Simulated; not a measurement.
# GaH4+ (singlet): PBE-QIDH, RKS PBE0, RPA-PBE over a scan of the distance Ga1–H2, cc-pVDZ, part 2 of 3

Gaussian basis; cc-pVDZ, all electrons in the functionals, frozen cores in the correlation of double hybrids and RPA. Earlier steps stand in the parts before.

**10. PBE-QIDH, 3.333 Å**

Input file in.yaml:

```yaml
crystal:
  periodic: [false, false, false]
  atoms:
    - {symbol: Ga, position_ang: [0.000000, -0.024568, -0.052888]}
    - {symbol: H, position_ang: [0.000000, 3.293849, -0.364334]}
    - {symbol: H, position_ang: [0.000000, 0.357954, 2.109196]}
    - {symbol: H, position_ang: [0.000000, -1.545241, -0.195609]}
    - {symbol: H, position_ang: [0.000000, -0.407090, 2.109196]}
basis:
  gaussian: {orbitals: cc-pVDZ}
total_charge: 1
magnetization: {spin_polarized: true, initial_magnetization: 0}
hamiltonian: {xc: {name: PBE-QIDH}}
correlation: {electrons: outside_noble_gas}
```

Command:

```console
$ dft run in.yaml --threads 1 --pin off --events-out ev --progress --plain --max-ram 2393MiB
```

What it wrote, cut to the lines that bear on the results:

```text
Functional definition: PBE-QIDH
  name "PBE-QIDH"
  cite "Brémond, Sancho-García, Pérez-Jiménez & Adamo, J. Chem. Phys. 141, 031101 (2014) doi:10.1063/1.4890314"
  cite "Perdew, Burke & Ernzerhof, Phys. Rev. Lett. 77, 3865 (1996) doi:10.1103/PhysRevLett.77.3865"
[...]
492 factors; integrals over basis functions are off by at most 1.5e-3 eV
[...]
mean field -52411.12134483 eV, -1926.0731838884 hartree, gradient 3.2e-6 eV, S^2 0.964541; 3 other end points of the search recorded, 0 dependent functions left out
14 core orbitals not correlated: weight in the atoms' cores, before any rotation towards them, 0.997 or more for the frozen orbitals, at most 0.002 for the correlated occupied ones
reference -52411.12135719 eV, -1926.0731843428 hartree; 3, 3 occupied and 30, 30 virtual orbitals, 492 factors
second order -1.79706192 eV of doubles, -0.00000000 eV of singles
Total energy: -52411.72037783 eV, -1926.0951979454 hartree
```

Wall time 4.1 s (1 thread of Arm Neoverse V1, shared host).

From the report: ⟨S²⟩ of the determinant 0.965 (pure singlet: 0.00). The determinant is far from a pure spin state, so its energy mixes those of several spin states (harmless only where they are near-degenerate, as at dissociation).

From 1.527 Å: +320.1 kJ/mol.

**11. PBE-QIDH, 4.097 Å**

Input file in.yaml:

```yaml
crystal:
  periodic: [false, false, false]
  atoms:
    - {symbol: Ga, position_ang: [0.000000, -0.034963, -0.051912]}
    - {symbol: H, position_ang: [0.000000, 4.044111, -0.434749]}
    - {symbol: H, position_ang: [0.000000, 0.347559, 2.110172]}
    - {symbol: H, position_ang: [0.000000, -1.555636, -0.194633]}
    - {symbol: H, position_ang: [0.000000, -0.417485, 2.110172]}
basis:
  gaussian: {orbitals: cc-pVDZ}
total_charge: 1
magnetization: {spin_polarized: true, initial_magnetization: 0}
hamiltonian: {xc: {name: PBE-QIDH}}
correlation: {electrons: outside_noble_gas}
```

The command is unchanged.

What it wrote, cut to the lines that bear on the results:

```text
Functional definition: PBE-QIDH
  name "PBE-QIDH"
  cite "Brémond, Sancho-García, Pérez-Jiménez & Adamo, J. Chem. Phys. 141, 031101 (2014) doi:10.1063/1.4890314"
  cite "Perdew, Burke & Ernzerhof, Phys. Rev. Lett. 77, 3865 (1996) doi:10.1103/PhysRevLett.77.3865"
[...]
492 factors; integrals over basis functions are off by at most 1.5e-3 eV
[...]
mean field -52411.05772182 eV, -1926.0708457862 hartree, gradient 1.8e-6 eV, S^2 1.006438; 5 other end points of the search recorded, 0 dependent functions left out
14 core orbitals not correlated: weight in the atoms' cores, before any rotation towards them, 0.997 or more for the frozen orbitals, at most 0.002 for the correlated occupied ones
reference -52411.05773523 eV, -1926.0708462789 hartree; 3, 3 occupied and 30, 30 virtual orbitals, 492 factors
second order -1.77701195 eV of doubles, -0.00000000 eV of singles
Total energy: -52411.65007255 eV, -1926.0926142738 hartree
```

Wall time 4.8 s (1 thread of Arm Neoverse V1, shared host).

From the report: ⟨S²⟩ of the determinant 1.006 (pure singlet: 0.00). The determinant is far from a pure spin state, so its energy mixes those of several spin states (harmless only where they are near-degenerate, as at dissociation).

From 1.527 Å: +326.9 kJ/mol.

**12. PBE-QIDH, 5.215 Å**

Input file in.yaml:

```yaml
crystal:
  periodic: [false, false, false]
  atoms:
    - {symbol: Ga, position_ang: [0.000000, -0.050175, -0.050485]}
    - {symbol: H, position_ang: [0.000000, 5.142007, -0.537791]}
    - {symbol: H, position_ang: [0.000000, 0.332347, 2.111599]}
    - {symbol: H, position_ang: [0.000000, -1.570848, -0.193206]}
    - {symbol: H, position_ang: [0.000000, -0.432697, 2.111599]}
basis:
  gaussian: {orbitals: cc-pVDZ}
total_charge: 1
magnetization: {spin_polarized: true, initial_magnetization: 0}
hamiltonian: {xc: {name: PBE-QIDH}}
correlation: {electrons: outside_noble_gas}
```

Launched as before.

What it wrote, cut to the lines that bear on the results:

```text
Functional definition: PBE-QIDH
  name "PBE-QIDH"
  cite "Brémond, Sancho-García, Pérez-Jiménez & Adamo, J. Chem. Phys. 141, 031101 (2014) doi:10.1063/1.4890314"
  cite "Perdew, Burke & Ernzerhof, Phys. Rev. Lett. 77, 3865 (1996) doi:10.1103/PhysRevLett.77.3865"
[...]
492 factors; integrals over basis functions are off by at most 1.5e-3 eV
[...]
mean field -52411.04340762 eV, -1926.0703197489 hartree, gradient 6.6e-6 eV, S^2 1.012189; 4 other end points of the search recorded, 0 dependent functions left out
14 core orbitals not correlated: weight in the atoms' cores, before any rotation towards them, 0.997 or more for the frozen orbitals, at most 0.002 for the correlated occupied ones
reference -52411.04342219 eV, -1926.0703202842 hartree; 3, 3 occupied and 30, 30 virtual orbitals, 492 factors
second order -1.77359855 eV of doubles, -0.00000000 eV of singles
Total energy: -52411.63462170 eV, -1926.0920464657 hartree
```

It took 6.5 s on 1 thread of Arm Neoverse V1, shared host.

From the report: ⟨S²⟩ of the determinant 1.012 (pure singlet: 0.00). The determinant is far from a pure spin state, so its energy mixes those of several spin states (harmless only where they are near-degenerate, as at dissociation).

From 1.527 Å: +328.4 kJ/mol.

**13. RKS PBE0, 2.126 Å**

Input file in.yaml:

```yaml
crystal:
  periodic: [false, false, false]
  atoms:
    - {symbol: Ga, position_ang: [0.000000, -0.008145, -0.054429]}
    - {symbol: H, position_ang: [0.000000, 2.108553, -0.253089]}
    - {symbol: H, position_ang: [0.000000, 0.374377, 2.107655]}
    - {symbol: H, position_ang: [0.000000, -1.528818, -0.197150]}
    - {symbol: H, position_ang: [0.000000, -0.390667, 2.107655]}
basis:
  gaussian: {orbitals: cc-pVDZ}
total_charge: 1
hamiltonian: {xc: {name: PBE0}}
```

The command is unchanged.

What it wrote, cut to the lines that bear on the results:

```text
Functional definition: PBE0
  name "PBE0"
  cite "Adamo & Barone, J. Chem. Phys. 110, 6158 (1999) doi:10.1063/1.478522"
  cite "Perdew, Burke & Ernzerhof, Phys. Rev. Lett. 77, 3865 (1996) doi:10.1103/PhysRevLett.77.3865"
  parent pbe
[...]
492 factors; integrals over basis functions are off by at most 1.5e-3 eV
[...]
mean field -52424.45256118 eV, -1926.5630970531 hartree, gradient 1.1e-5 eV, S^2 0.000000; 0 other end points of the search recorded, 0 dependent functions left out
reference -52424.45258730 eV, -1926.5630980132 hartree; 17, 17 occupied and 30, 30 virtual orbitals, 492 factors
Total energy: -52424.45258730 eV, -1926.5630980132 hartree
```

Run time: 0.99 s. Hardware: 1 thread of Arm Neoverse V1, shared host.

**14. RKS PBE0, 2.391 Å**

Input file in.yaml:

```yaml
crystal:
  periodic: [false, false, false]
  atoms:
    - {symbol: Ga, position_ang: [0.000000, -0.011751, -0.054091]}
    - {symbol: H, position_ang: [0.000000, 2.368787, -0.277513]}
    - {symbol: H, position_ang: [0.000000, 0.370771, 2.107993]}
    - {symbol: H, position_ang: [0.000000, -1.532424, -0.196812]}
    - {symbol: H, position_ang: [0.000000, -0.394273, 2.107993]}
basis:
  gaussian: {orbitals: cc-pVDZ}
total_charge: 1
hamiltonian: {xc: {name: PBE0}}
```

Same command.

What it wrote, cut to the lines that bear on the results:

```text
Functional definition: PBE0
  name "PBE0"
  cite "Adamo & Barone, J. Chem. Phys. 110, 6158 (1999) doi:10.1063/1.478522"
  cite "Perdew, Burke & Ernzerhof, Phys. Rev. Lett. 77, 3865 (1996) doi:10.1103/PhysRevLett.77.3865"
  parent pbe
[...]
492 factors; integrals over basis functions are off by at most 1.5e-3 eV
[...]
mean field -52423.61893752 eV, -1926.5324619488 hartree, gradient 2.8e-5 eV, S^2 0.000000; 0 other end points of the search recorded, 0 dependent functions left out
reference -52423.61896413 eV, -1926.5324629267 hartree; 17, 17 occupied and 30, 30 virtual orbitals, 492 factors
Total energy: -52423.61896413 eV, -1926.5324629267 hartree
```

Run time: 0.99 s. Hardware: 1 thread of Arm Neoverse V1, shared host.

**15. RKS PBE0, 2.868 Å**

Input file in.yaml:

```yaml
crystal:
  periodic: [false, false, false]
  atoms:
    - {symbol: Ga, position_ang: [0.000000, -0.018241, -0.053482]}
    - {symbol: H, position_ang: [0.000000, 2.837210, -0.321477]}
    - {symbol: H, position_ang: [0.000000, 0.364281, 2.108602]}
    - {symbol: H, position_ang: [0.000000, -1.538914, -0.196203]}
    - {symbol: H, position_ang: [0.000000, -0.400763, 2.108602]}
basis:
  gaussian: {orbitals: cc-pVDZ}
total_charge: 1
hamiltonian: {xc: {name: PBE0}}
```

Launched as before.

What it wrote, cut to the lines that bear on the results:

```text
Functional definition: PBE0
  name "PBE0"
  cite "Adamo & Barone, J. Chem. Phys. 110, 6158 (1999) doi:10.1063/1.478522"
  cite "Perdew, Burke & Ernzerhof, Phys. Rev. Lett. 77, 3865 (1996) doi:10.1103/PhysRevLett.77.3865"
  parent pbe
[...]
492 factors; integrals over basis functions are off by at most 1.5e-3 eV
[...]
mean field -52422.39017403 eV, -1926.4873057233 hartree, gradient 2.0e-5 eV, S^2 0.000000; 0 other end points of the search recorded, 0 dependent functions left out
reference -52422.39020140 eV, -1926.4873067291 hartree; 17, 17 occupied and 30, 30 virtual orbitals, 492 factors
Total energy: -52422.39020140 eV, -1926.4873067291 hartree
```

Wall time 1.1 s (1 thread of Arm Neoverse V1, shared host).

**16. RKS PBE0, 3.333 Å**

Input file in.yaml:

```yaml
crystal:
  periodic: [false, false, false]
  atoms:
    - {symbol: Ga, position_ang: [0.000000, -0.024568, -0.052888]}
    - {symbol: H, position_ang: [0.000000, 3.293849, -0.364334]}
    - {symbol: H, position_ang: [0.000000, 0.357954, 2.109196]}
    - {symbol: H, position_ang: [0.000000, -1.545241, -0.195609]}
    - {symbol: H, position_ang: [0.000000, -0.407090, 2.109196]}
basis:
  gaussian: {orbitals: cc-pVDZ}
total_charge: 1
hamiltonian: {xc: {name: PBE0}}
```

Launched as before.

What it wrote, cut to the lines that bear on the results:

```text
Functional definition: PBE0
  name "PBE0"
  cite "Adamo & Barone, J. Chem. Phys. 110, 6158 (1999) doi:10.1063/1.478522"
  cite "Perdew, Burke & Ernzerhof, Phys. Rev. Lett. 77, 3865 (1996) doi:10.1103/PhysRevLett.77.3865"
  parent pbe
[...]
492 factors; integrals over basis functions are off by at most 1.5e-3 eV
[...]
mean field -52421.59157574 eV, -1926.4579577776 hartree, gradient 1.3e-6 eV, S^2 0.000000; 0 other end points of the search recorded, 0 dependent functions left out
reference -52421.59160385 eV, -1926.4579588104 hartree; 17, 17 occupied and 30, 30 virtual orbitals, 492 factors
Total energy: -52421.59160385 eV, -1926.4579588104 hartree
```

It took 1 s on 1 thread of Arm Neoverse V1, shared host.

**17. RKS PBE0, 4.097 Å**

Input file in.yaml:

```yaml
crystal:
  periodic: [false, false, false]
  atoms:
    - {symbol: Ga, position_ang: [0.000000, -0.034963, -0.051912]}
    - {symbol: H, position_ang: [0.000000, 4.044111, -0.434749]}
    - {symbol: H, position_ang: [0.000000, 0.347559, 2.110172]}
    - {symbol: H, position_ang: [0.000000, -1.555636, -0.194633]}
    - {symbol: H, position_ang: [0.000000, -0.417485, 2.110172]}
basis:
  gaussian: {orbitals: cc-pVDZ}
total_charge: 1
hamiltonian: {xc: {name: PBE0}}
```

The command is unchanged.

What it wrote, cut to the lines that bear on the results:

```text
Functional definition: PBE0
  name "PBE0"
  cite "Adamo & Barone, J. Chem. Phys. 110, 6158 (1999) doi:10.1063/1.478522"
  cite "Perdew, Burke & Ernzerhof, Phys. Rev. Lett. 77, 3865 (1996) doi:10.1103/PhysRevLett.77.3865"
  parent pbe
[...]
492 factors; integrals over basis functions are off by at most 1.5e-3 eV
[...]
mean field -52420.90217597 eV, -1926.4326228034 hartree, gradient 1.7e-5 eV, S^2 0.000000; 0 other end points of the search recorded, 0 dependent functions left out
reference -52420.90220528 eV, -1926.4326238804 hartree; 17, 17 occupied and 30, 30 virtual orbitals, 492 factors
Total energy: -52420.90220528 eV, -1926.4326238804 hartree
```

It took 1.2 s on 1 thread of Arm Neoverse V1, shared host.

**18. RKS PBE0, 5.215 Å**

Input file in.yaml:

```yaml
crystal:
  periodic: [false, false, false]
  atoms:
    - {symbol: Ga, position_ang: [0.000000, -0.050175, -0.050485]}
    - {symbol: H, position_ang: [0.000000, 5.142007, -0.537791]}
    - {symbol: H, position_ang: [0.000000, 0.332347, 2.111599]}
    - {symbol: H, position_ang: [0.000000, -1.570848, -0.193206]}
    - {symbol: H, position_ang: [0.000000, -0.432697, 2.111599]}
basis:
  gaussian: {orbitals: cc-pVDZ}
total_charge: 1
hamiltonian: {xc: {name: PBE0}}
```

Same command.

What it wrote, cut to the lines that bear on the results:

```text
Functional definition: PBE0
  name "PBE0"
  cite "Adamo & Barone, J. Chem. Phys. 110, 6158 (1999) doi:10.1063/1.478522"
  cite "Perdew, Burke & Ernzerhof, Phys. Rev. Lett. 77, 3865 (1996) doi:10.1103/PhysRevLett.77.3865"
  parent pbe
[...]
492 factors; integrals over basis functions are off by at most 1.5e-3 eV
[...]
mean field -52420.57864556 eV, -1926.4207332800 hartree, gradient 1.3e-5 eV, S^2 0.000000; 0 other end points of the search recorded, 0 dependent functions left out
reference -52420.57867693 eV, -1926.4207344327 hartree; 17, 17 occupied and 30, 30 virtual orbitals, 492 factors
Total energy: -52420.57867693 eV, -1926.4207344327 hartree
```

Wall time 1.2 s (1 thread of Arm Neoverse V1, shared host).

**19. RPA-PBE, 1.252 Å**

Input file in.yaml:

```yaml
crystal:
  periodic: [false, false, false]
  atoms:
    - {symbol: Ga, position_ang: [0.000000, 0.003747, -0.055545]}
    - {symbol: H, position_ang: [0.000000, 1.250269, -0.172536]}
    - {symbol: H, position_ang: [0.000000, 0.386269, 2.106539]}
    - {symbol: H, position_ang: [0.000000, -1.516926, -0.198266]}
    - {symbol: H, position_ang: [0.000000, -0.378775, 2.106539]}
basis:
  gaussian: {orbitals: cc-pVDZ}
total_charge: 1
hamiltonian: {xc: {name: PBE}}
correlation: {method: rpa, electrons: outside_noble_gas}
```

Same command.

What it wrote, cut to the lines that bear on the results:

```text
Functional definition: PBE
  name "PBE"
  cite "Perdew, Burke & Ernzerhof, Phys. Rev. Lett. 77, 3865 (1996) doi:10.1103/PhysRevLett.77.3865"
  parent pbe
[...]
492 factors; integrals over basis functions are off by at most 1.5e-3 eV
[...]
mean field -52423.61275550 eV, -1926.5322347635 hartree, gradient 1.2e-6 eV, S^2 0.000000; 0 other end points of the search recorded, 0 dependent functions left out
14 core orbitals not correlated: weight in the atoms' cores, before any rotation towards them, 0.983 or more for the frozen orbitals, at most 0.007 for the correlated occupied ones
reference -52386.30477243 eV, -1925.1611916740 hartree; 3, 3 occupied and 30, 30 virtual orbitals, 492 factors
Total energy: -52391.35333933 eV, -1925.3467230855 hartree
```

Run time: 1.1 s. Hardware: 1 thread of Arm Neoverse V1, shared host.

**20. RPA-PBE, 1.397 Å**

Input file in.yaml:

```yaml
crystal:
  periodic: [false, false, false]
  atoms:
    - {symbol: Ga, position_ang: [0.000000, 0.001774, -0.055360]}
    - {symbol: H, position_ang: [0.000000, 1.392661, -0.185900]}
    - {symbol: H, position_ang: [0.000000, 0.384296, 2.106724]}
    - {symbol: H, position_ang: [0.000000, -1.518899, -0.198081]}
    - {symbol: H, position_ang: [0.000000, -0.380748, 2.106724]}
basis:
  gaussian: {orbitals: cc-pVDZ}
total_charge: 1
hamiltonian: {xc: {name: PBE}}
correlation: {method: rpa, electrons: outside_noble_gas}
```

Launched as before.

What it wrote, cut to the lines that bear on the results:

```text
Functional definition: PBE
  name "PBE"
  cite "Perdew, Burke & Ernzerhof, Phys. Rev. Lett. 77, 3865 (1996) doi:10.1103/PhysRevLett.77.3865"
  parent pbe
[...]
492 factors; integrals over basis functions are off by at most 1.5e-3 eV
[...]
mean field -52424.41700483 eV, -1926.5617903813 hartree, gradient 2.2e-6 eV, S^2 0.000000; 0 other end points of the search recorded, 0 dependent functions left out
14 core orbitals not correlated: weight in the atoms' cores, before any rotation towards them, 0.993 or more for the frozen orbitals, at most 0.005 for the correlated occupied ones
reference -52387.12287360 eV, -1925.1912563374 hartree; 3, 3 occupied and 30, 30 virtual orbitals, 492 factors
Total energy: -52392.21376737 eV, -1925.3783432330 hartree
```

Run time: 1.2 s. Hardware: 1 thread of Arm Neoverse V1, shared host.

[end of part 2 of 3]
